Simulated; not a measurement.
# CuO: convergence and cost, part 2 of 4

The task, for CuO: relax the cell with several choices of cutoff.

DFT PBEsol, scalar-relativistic, plane waves, PAW.

## 4. Relaxing with cutoff 250 eV

input.yaml reads:

```yaml
crystal:
  lattice:
    - [1.990968, -2.15355, 0.0]
    - [1.990968, 2.15355, 0.0]
    - [0.0, 0.0, 5.155928]
  atoms:
    - { symbol: Cu, position: [0.0, 0.5, 0.0] }
    - { symbol: Cu, position: [0.5, 0.0, 0.5] }
    - { symbol: O, position: [0.5, 0.5, 0.25] }
    - { symbol: O, position: [0.5, 0.5, 0.75] }
basis:
  ecutwfc: 250
kpoints:
  mp_grid: { grid: [14, 14, 8] }
hamiltonian:
  xc: pbesol
scf:
  occupations: { method: gaussian, width: 0.1 }
output:
  forces: true
  stress: true
  eigenvalues: true
relax:
  adjacent_minimum: "off"
  f_tol: 0.01
  max_steps: 60
  cell: { stress_tol: 0.05 }
```

Run with:

```
$ dft run input.yaml --threads 1 --pin off --max-ram 2560MiB --backend cpu --events-out ev --progress --plain --runs-dir out
```

The program printed:

```text
Warning: basis.ecutwfc = 250 eV is below the records' recommended 420 eV, and the density's cutoff is lower with it unless basis.ecutrho_ratio is high enough to keep the records' density cutoff: compare with a run at a higher cutoff
Warning: RAYON_NUM_THREADS=1 ignored (pool sized by the plan → 1); use --threads N
Engine: dft, x86_64-unknown-linux-gnu
Pseudopotentials: kind: paw
Pseudopotential: Cu, paw, valence charge 19, recommended cutoff 420 eV (normal), Cu.paw
Pseudopotential: O, paw, valence charge 6, recommended cutoff 420 eV (normal), O.paw
Functional definition: PBEsol
  exchange = pbesol_x
  correlation = pbesol_c
Crystal: 4 atoms, lattice volume = 44.214 Å³
Basis set: ecut = 250 eV, 401 PW (Γ), exchange–correlation on 32×32×54 points (8 copies of the dense FFT grid, shifted against one another)
Bands: 30, of which v1, the nominal top of the filled ones, is band 25 counted from 1 (24 counted from 0)
Symmetry: 8 space group operations
Space group: Cccm (ITA 66), of the structure as read, at distance tolerance 3.5e-5 Å
k-points: 285 of 1568
Non-local potential: Cu, projectors of the file, l = 0: 3, l = 1: 2, l = 2: 3, l = 3: 1
Non-local potential: O, projectors of the file, l = 0: 2, l = 1: 2, l = 2: 1
PAW form: soft (Blöchl's): semilocal exchange-correlation on the pseudo side does not see the compensation charge
PAW frozen core: Cu, regenerated for the run's functional, and the local potential with it (the file was generated under x = pbe(κ = 0.804, μ = 0.2195149727645171), c = pbe(β = 0.06672455060314922))
PAW frozen core: O, regenerated for the run's functional, and the local potential with it (the file was generated under x = pbe(κ = 0.804, μ = 0.2195149727645171), c = pbe(β = 0.06672455060314922))
PAW one-centre angular grid: Cu, 590 points (default); XC on 64 Gauss nodes
PAW one-centre angular grid: O, 110 points (default); XC on 64 Gauss nodes
Initial density: superposition of atomic densities (neutral atoms: chi_scale 0, normalization atom), corrected by the library's trained network
Initial wavefunctions: pseudopotential atomic-orbital guess
Functional: x = pbesol(κ = 0.804, μ = 0.12345679012345678), c = pbesol(β = 0.046)
SCF iter   1: F=—  HF=-14288.999413 eV  |F-HF|=—  |Δ(HF+E_count)|=         —  Δρ=7.18e-2  dr2=9.88e-1  ethr=1.77e-3  ⟨swp⟩=3.9  Hψ=27700  notcnv=0
preconditioner: auto → LDOS  [metal: Δε(μ)=0.011 eV  Ē_g=10.975 eV  σ=0.100 eV  W_gap=0.06  n_scr=16 (ndim 8)  ℏωp=32.6 eV  f_vac=0.053  D(μ)=2.16/eV (n_scr^D=18)  β→1.0]
SCF iter   2: F=—  HF=-14290.912956 eV  |F-HF|=—  |Δ(HF+E_count)|=    1.91e0  Δρ=1.98e-1  dr2=9.53e0  ethr=1.77e-3  ⟨swp⟩=3.0  Hψ=21897  notcnv=0  defer=133  recentre
SCF iter   3: F=—  HF=-14288.255927 eV  |F-HF|=—  |Δ(HF+E_count)|=    2.66e0  Δρ=4.89e-2  dr2=8.25e-1  ethr=1.77e-3  ⟨swp⟩=2.0  Hψ=19239  notcnv=0  defer=141
SCF iter   4: F=—  HF=-14288.110065 eV  |F-HF|=—  |Δ(HF+E_count)|=   1.46e-1  Δρ=2.19e-2  dr2=1.20e-1  ethr=1.65e-3  ⟨swp⟩=2.0  Hψ=12039  notcnv=0  defer=136
SCF iter   5: F=—  HF=-14288.100429 eV  |F-HF|=—  |Δ(HF+E_count)|=   9.64e-3  Δρ=2.75e-3  dr2=2.04e-3  ethr=2.39e-4  ⟨swp⟩=2.0  Hψ=12361  notcnv=0  defer=136
SCF iter   6: F=—  HF=-14288.100889 eV  |F-HF|=—  |Δ(HF+E_count)|=   4.60e-4  Δρ=4.37e-4  dr2=5.11e-5  ethr=4.08e-6  ⟨swp⟩=2.2  Hψ=12400  notcnv=0  defer=133
SCF iter   7: F=—  HF=-14288.100869 eV  |F-HF|=—  |Δ(HF+E_count)|=   2.08e-5  Δρ=5.72e-5  dr2=8.84e-7  ethr=1.02e-7  ⟨swp⟩=2.0  Hψ=12157  notcnv=0  defer=133
SCF iter   8: F=-14288.100868 eV  HF=-14288.100868 eV  |F-HF|=4.19e-9  |Δ(HF+E_count)|=   7.16e-8  Δρ=6.55e-6  dr2=1.33e-8  ethr=2.00e-10  ⟨swp⟩=6.4  Hψ=33405  notcnv=0
SCF 1 converged in 8 iterations: F = -14288.100868 eV  dr2 = 1.33e-8
relax step   1: F+E_penalty+E_count = -14288.10086849 eV  Δ(F+E_penalty+E_count) = +0.000e0 eV  max|allowed force component| = 1.804e-16 eV/Å  Δτ_max = 0.0000 Å  P = -8.623 GPa  Ω = 44.214 Å³  (8 SCF iters, dr2 threshold 1.00e-7 eV, accepted)
[... from here on, the SCF cycles and remarks between the steps are left out, and one step in 2 is shown ...]
relax step   2: F+E_penalty+E_count = -14288.97417772 eV  Δ(F+E_penalty+E_count) = -8.733e-1 eV  max|allowed force component| = 6.939e-17 eV/Å  Δτ_max = 0.0000 Å  P = +10.370 GPa  Ω = 43.327 Å³  energy of the carried Pulay correction = +9.064e-1 eV  (7 SCF iters, dr2 threshold 4.00e-7 eV, rejected (line search))
relax step   4: F+E_penalty+E_count = -14288.52658659 eV  Δ(F+E_penalty+E_count) = +8.978e-2 eV  max|allowed force component| = 1.388e-16 eV/Å  Δτ_max = 0.0000 Å  P = +0.073 GPa  Ω = 43.816 Å³  energy of the carried Pulay correction = +4.094e-1 eV  (5 SCF iters, dr2 threshold 4.00e-7 eV, accepted)
relax step   6: F+E_penalty+E_count = -14288.13188133 eV  Δ(F+E_penalty+E_count) = +3.894e-1 eV  max|allowed force component| = 1.110e-16 eV/Å  Δτ_max = 0.0000 Å  P = -6.424 GPa  Ω = 43.820 Å³  stress off target by 9.72e0 GPa  SCF on the basis re-selected at this cell (its energy is not comparable with the rows above)  (8 SCF iters)
relax step   8: F+E_penalty+E_count = -14288.60604830 eV  Δ(F+E_penalty+E_count) = -1.448e-1 eV  max|allowed force component| = 1.388e-16 eV/Å  Δτ_max = 0.0000 Å  P = -0.262 GPa  Ω = 43.377 Å³  energy of the carried Pulay correction = +4.619e-1 eV  (6 SCF iters, dr2 threshold 4.00e-7 eV, accepted)
relax step  10: F+E_penalty+E_count = -14288.15909976 eV  Δ(F+E_penalty+E_count) = +4.690e-1 eV  max|allowed force component| = 1.388e-16 eV/Å  Δτ_max = 0.0000 Å  P = -3.899 GPa  Ω = 43.357 Å³  stress off target by 5.82e0 GPa  SCF on the basis re-selected at this cell (its energy is not comparable with the rows above)  (8 SCF iters)
relax step  12: F+E_penalty+E_count = -14288.53897960 eV  Δ(F+E_penalty+E_count) = -8.883e-2 eV  max|allowed force component| = 1.943e-16 eV/Å  Δτ_max = 0.0000 Å  P = -0.026 GPa  Ω = 43.004 Å³  energy of the carried Pulay correction = +3.740e-1 eV  (6 SCF iters, dr2 threshold 4.00e-7 eV, accepted)
relax step  14: F+E_penalty+E_count = -14288.16401327 eV  Δ(F+E_penalty+E_count) = +3.778e-1 eV  max|allowed force component| = 1.110e-16 eV/Å  Δτ_max = 0.0000 Å  P = -1.849 GPa  Ω = 43.001 Å³  stress off target by 3.16e0 GPa  SCF on the basis re-selected at this cell (its energy is not comparable with the rows above)  (8 SCF iters)
relax step  16: F+E_penalty+E_count = -14288.34091001 eV  Δ(F+E_penalty+E_count) = +6.574e-3 eV  max|allowed force component| = 5.551e-17 eV/Å  Δτ_max = 0.0000 Å  P = -0.003 GPa  Ω = 42.838 Å³  energy of the carried Pulay correction = +1.750e-1 eV  (3 SCF iters, dr2 threshold 4.00e-7 eV, accepted)
relax step  18: F+E_penalty+E_count = -14288.24429099 eV  Δ(F+E_penalty+E_count) = -8.424e-2 eV  max|allowed force component| = 4.163e-17 eV/Å  Δτ_max = 0.0000 Å  P = -0.005 GPa  Ω = 42.760 Å³  energy of the carried Pulay correction = +8.320e-2 eV  (5 SCF iters, dr2 threshold 4.00e-7 eV, accepted)
relax step  20: F+E_penalty+E_count = -14288.21402339 eV  Δ(F+E_penalty+E_count) = -4.335e-2 eV  max|allowed force component| = 4.163e-17 eV/Å  Δτ_max = 0.0000 Å  P = +0.010 GPa  Ω = 42.719 Å³  energy of the carried Pulay correction = +4.257e-2 eV  (5 SCF iters, dr2 threshold 4.00e-7 eV, accepted)
relax step  22: F+E_penalty+E_count = -14288.18055255 eV  Δ(F+E_penalty+E_count) = -1.351e-2 eV  max|allowed force component| = 4.163e-17 eV/Å  Δτ_max = 0.0000 Å  P = -0.007 GPa  Ω = 42.705 Å³  energy of the carried Pulay correction = +1.282e-2 eV  (5 SCF iters, dr2 threshold 4.00e-7 eV, accepted)
relax step  24: F+E_penalty+E_count = -14288.15743455 eV  Δ(F+E_penalty+E_count) = +5.283e-3 eV  max|allowed force component| = 4.163e-17 eV/Å  Δτ_max = 0.0000 Å  P = -0.004 GPa  Ω = 42.709 Å³  energy of the carried Pulay correction = -5.883e-3 eV  (3 SCF iters, dr2 threshold 4.00e-7 eV, accepted)
relax step  26: F+E_penalty+E_count = -14288.17950149 eV  Δ(F+E_penalty+E_count) = -5.356e-3 eV  max|allowed force component| = 8.327e-17 eV/Å  Δτ_max = 0.0000 Å  P = +0.066 GPa  Ω = 42.703 Å³  energy of the carried Pulay correction = +4.885e-3 eV  (4 SCF iters, dr2 threshold 4.00e-7 eV, accepted)
relax step  28: F+E_penalty+E_count = -14288.17614253 eV  Δ(F+E_penalty+E_count) = -3.175e-3 eV  max|allowed force component| = 1.943e-16 eV/Å  Δτ_max = 0.0000 Å  P = +0.003 GPa  Ω = 42.706 Å³  energy of the carried Pulay correction = +1.525e-3 eV  (5 SCF iters, dr2 threshold 8.74e-9 eV, accepted)
relax step  30: F+E_penalty+E_count = -14288.17985529 eV  Δ(F+E_penalty+E_count) = -8.684e-4 eV  max|allowed force component| = 8.327e-17 eV/Å  Δτ_max = 0.0000 Å  P = -0.036 GPa  Ω = 42.705 Å³  energy of the carried Pulay correction = +4.064e-4 eV  (3 SCF iters, dr2 threshold 4.00e-7 eV, accepted)
relax step  32: F+E_penalty+E_count = -14288.17909802 eV  Δ(F+E_penalty+E_count) = -1.535e-3 eV  max|allowed force component| = 8.327e-17 eV/Å  Δτ_max = 0.0000 Å  P = +0.004 GPa  Ω = 42.702 Å³  energy of the carried Pulay correction = +1.144e-3 eV  (3 SCF iters, dr2 threshold 4.00e-7 eV, accepted)
relax step  34: F+E_penalty+E_count = -14288.16731399 eV  Δ(F+E_penalty+E_count) = +3.741e-3 eV  max|allowed force component| = 1.665e-16 eV/Å  Δτ_max = 0.0000 Å  P = +0.019 GPa  Ω = 42.705 Å³  energy of the carried Pulay correction = -4.104e-3 eV  (2 SCF iters, dr2 threshold 4.00e-7 eV, accepted)
relax step  36: F+E_penalty+E_count = -14288.16759181 eV  Δ(F+E_penalty+E_count) = +4.937e-3 eV  max|allowed force component| = 1.388e-16 eV/Å  Δτ_max = 0.0000 Å  P = +0.012 GPa  Ω = 42.709 Å³  energy of the carried Pulay correction = -5.300e-3 eV  (3 SCF iters, dr2 threshold 4.00e-7 eV, accepted)
relax step  38: F+E_penalty+E_count = -14288.17797054 eV  Δ(F+E_penalty+E_count) = +2.778e-3 eV  max|allowed force component| = 1.943e-16 eV/Å  Δτ_max = 0.0000 Å  P = +0.003 GPa  Ω = 42.711 Å³  energy of the carried Pulay correction = -3.135e-3 eV  (2 SCF iters, dr2 threshold 4.00e-7 eV, accepted)
relax step  40: F+E_penalty+E_count = -14288.17884355 eV  Δ(F+E_penalty+E_count) = +2.787e-3 eV  max|allowed force component| = 1.249e-16 eV/Å  Δτ_max = 0.0000 Å  P = +0.012 GPa  Ω = 42.712 Å³  energy of the carried Pulay correction = -3.116e-3 eV  (2 SCF iters, dr2 threshold 4.00e-7 eV, accepted)
relax step  42: F+E_penalty+E_count = -14288.17519892 eV  Δ(F+E_penalty+E_count) = +4.535e-3 eV  max|allowed force component| = 1.110e-16 eV/Å  Δτ_max = 0.0000 Å  P = +0.006 GPa  Ω = 42.716 Å³  energy of the carried Pulay correction = -4.823e-3 eV  (3 SCF iters, dr2 threshold 4.00e-7 eV, accepted)
relax step  44: F+E_penalty+E_count = -14288.18587048 eV  Δ(F+E_penalty+E_count) = -9.654e-5 eV  max|allowed force component| = 1.943e-16 eV/Å  Δτ_max = 0.0000 Å  P = +0.016 GPa  Ω = 42.715 Å³  energy of the carried Pulay correction = -1.861e-4 eV  (2 SCF iters, dr2 threshold 4.00e-7 eV, accepted)
relax step  46: F+E_penalty+E_count = -14288.18431826 eV  Δ(F+E_penalty+E_count) = +2.611e-3 eV  max|allowed force component| = 1.943e-16 eV/Å  Δτ_max = 0.0000 Å  P = -0.003 GPa  Ω = 42.717 Å³  energy of the carried Pulay correction = -2.840e-3 eV  (2 SCF iters, dr2 threshold 4.00e-7 eV, accepted)
relax step  48: F+E_penalty+E_count = -14288.17572333 eV  Δ(F+E_penalty+E_count) = +4.532e-3 eV  max|allowed force component| = 8.327e-17 eV/Å  Δτ_max = 0.0000 Å  P = +0.007 GPa  Ω = 42.721 Å³  energy of the carried Pulay correction = -4.728e-3 eV  (3 SCF iters, dr2 threshold 4.00e-7 eV, accepted)
relax step  50: F+E_penalty+E_count = -14288.17144713 eV  Δ(F+E_penalty+E_count) = +5.449e-3 eV  max|allowed force component| = 8.327e-17 eV/Å  Δτ_max = 0.0000 Å  P = -0.001 GPa  Ω = 42.726 Å³  energy of the carried Pulay correction = -5.623e-3 eV  (3 SCF iters, dr2 threshold 4.00e-7 eV, accepted)
relax step  52: F+E_penalty+E_count = -14288.18931225 eV  Δ(F+E_penalty+E_count) = -1.724e-3 eV  max|allowed force component| = 9.714e-17 eV/Å  Δτ_max = 0.0000 Å  P = -0.002 GPa  Ω = 42.724 Å³  energy of the carried Pulay correction = +1.572e-3 eV  (3 SCF iters, dr2 threshold 4.00e-7 eV, accepted)
relax step  54: F+E_penalty+E_count = -14288.18259769 eV  Δ(F+E_penalty+E_count) = +1.080e-3 eV  max|allowed force component| = 8.327e-17 eV/Å  Δτ_max = 0.0000 Å  P = -0.003 GPa  Ω = 42.725 Å³  energy of the carried Pulay correction = -1.218e-3 eV  (2 SCF iters, dr2 threshold 4.00e-7 eV, accepted)
relax step  56: F+E_penalty+E_count = -14288.18105714 eV  Δ(F+E_penalty+E_count) = +1.313e-3 eV  max|allowed force component| = 1.249e-16 eV/Å  Δτ_max = 0.0000 Å  P = +0.005 GPa  Ω = 42.725 Å³  energy of the carried Pulay correction = -1.420e-3 eV  (2 SCF iters, dr2 threshold 4.00e-7 eV, accepted)
relax step  58: F+E_penalty+E_count = -14288.18246367 eV  Δ(F+E_penalty+E_count) = +8.712e-4 eV  max|allowed force component| = 1.249e-16 eV/Å  Δτ_max = 0.0000 Å  P = +0.005 GPa  Ω = 42.726 Å³  energy of the carried Pulay correction = -9.408e-4 eV  (2 SCF iters, dr2 threshold 4.00e-7 eV, accepted)
relax step  60: F+E_penalty+E_count = -14288.19307915 eV  Δ(F+E_penalty+E_count) = -3.240e-3 eV  max|allowed force component| = 8.327e-17 eV/Å  Δτ_max = 0.0000 Å  P = +0.010 GPa  Ω = 42.723 Å³  energy of the carried Pulay correction = +3.170e-3 eV  (7 SCF iters, accepted)
relax step  61: F+E_penalty+E_count = -14288.18497571 eV  Δ(F+E_penalty+E_count) = +8.103e-3 eV  max|allowed force component| = 8.327e-17 eV/Å  Δτ_max = 0.0000 Å  P = +0.023 GPa  Ω = 42.723 Å³  stress off target by 5.18e-1 GPa  SCF on the basis re-selected at this cell (its energy is not comparable with the rows above)  (6 SCF iters)
[... 1 line left out ...]
Step failed. What follows is not a result of the run: it is the report of the last solve that finished, which converged after 6 SCF iterations.
Free energy (F): -14288.184976 eV
Harris-Foulkes:  -14288.184976 eV  (|F-HF|=1.27e-11)
Internal energy: -14288.174571 eV  (E = F + TS)
E sigma→0 (E₀):  -14288.179773 eV
Entropy (-TS):   -0.010405 eV (-2.601 meV/atom)
Fermi energy:    11.095505 eV
--- Per-component energies (eV) ---
  E_band       = -931.984119
  E_kinetic    = 962.363824
  E_local      = -10081.421357  (includes V_loc(G=0)·N_el)
  E_nonlocal   = 950.078496
  E_hartree    = 4384.632660
  E_xc         = -323.414634
  E_vxc        = -417.246346  (∫ρ·V_xc dr)
  E_paw        = -3624.909594  (= ΣΔE_a)
  E_vpaw       = -1115.024887  (= ΣTr[D̂ρ^β])
  E_aug_tail   = 0.001108  (compensation charges beyond the density's cutoff)
  E_ewald      = -6555.988054
  E_core_change = 0.482980  (= ΣΔE_core)
  E_smearing   = -0.010405  (= −TS)
  E_closure    = -0.000000  (closes the sum)
  Σ components = -14288.184976   (vs F -14288.184976, Δ=0.00e0)
--- Forces (eV/Å), atoms counted from 1 ---
  atom   1  Cu    -0.00000000    -0.00000000     0.00000000
  atom   2  Cu     0.00000000     0.00000000     0.00000000
  atom   3  O      0.00000000     0.00000000     0.00000000
  atom   4  O      0.00000000    -0.00000000    -0.00000000
  max |Σ_I F_I| component: 1.26e-29 eV/Å
--- Stress (GPa, compression-positive) ---
        0.517539      -0.000000       0.000000
       -0.000000      -0.441235      -0.000000
        0.000000      -0.000000      -0.008636
  P = ⅓ Tr σ = 0.0226 GPa (0.226 kbar)
--- Band table (eV; the first three rows and the last of 285) ---
[... 4 lines left out ...]
End of that report.
Error: variable-cell relaxation did not converge after 61 `relax_step` rows, as none of its last 25 fresh-basis SCF(s) at a relaxed cell met both thresholds with a finite energy. The last misses `relax.cell.stress_tol`: largest allowed force component 8.33e-17 eV/Å (`relax.f_tol` 1.00e-2 eV/Å), stress off the target on the free part of the cell 5.18e-1 GPa (`relax.cell.stress_tol` 5.00e-2 GPa), F+E_penalty+E_count -14288.18497571 eV. The closest is row 61, whose structure comes with this error. Larger ratio of force or stress to its threshold at each such SCF whose figures are numbers: 194.345, 116.392, 63.111, 46.551, 37.815, 31.838, 30.226, 25.353, 25.297, 23.212, 25.197, 25.320, 23.845, 23.248, 22.024, 20.024, 18.758, 18.340, 17.768, 15.097, 14.473, 13.434, 10.819, 10.605, 10.351. The dense FFT grid had 16×16×27 points at the cell where the steps before the first such SCF started and at every such SCF. After the last such SCF `relax.max_steps` ran out. If the threshold ratios fall while the rows' cell is stable, continue in a new run from this error's structure with a larger `relax.max_steps`. Ratios that fall only as the cell collapses won't converge, and for ratios that don't fall see `relax.cell`. Where this run's directory can be resumed (`checkpoint.write`), a resume goes on for up to `relax.max_steps` more
  cell:  # Å, volume = 42.7229 Å³
    - [2.044654209246192, -2.0751797500520506, 7.166265111832326e-18]
    - [2.044654209246192, 2.0751797500520506, -7.166265111832338e-18]
    - [-1.7586376863216394e-32, -1.7157134473552716e-17, 5.034482904307325]
  atoms:
    - { symbol: Cu, position: [2.9421651242745477e-36, 0.5, 1.925929944387236e-34] }
    - { symbol: Cu, position: [0.5, 2.06694558304195e-18, 0.5] }
    - { symbol: O, position: [0.5, 0.5, 0.25] }
    - { symbol: O, position: [0.5, 0.5, 0.75] }
```

Wall time 9.4 min (1 thread of Intel Xeon at 2.70GHz, shared host); peak memory 0.46 GiB.

The run did not end at a result.

(Part 2 of 4 ends here.)
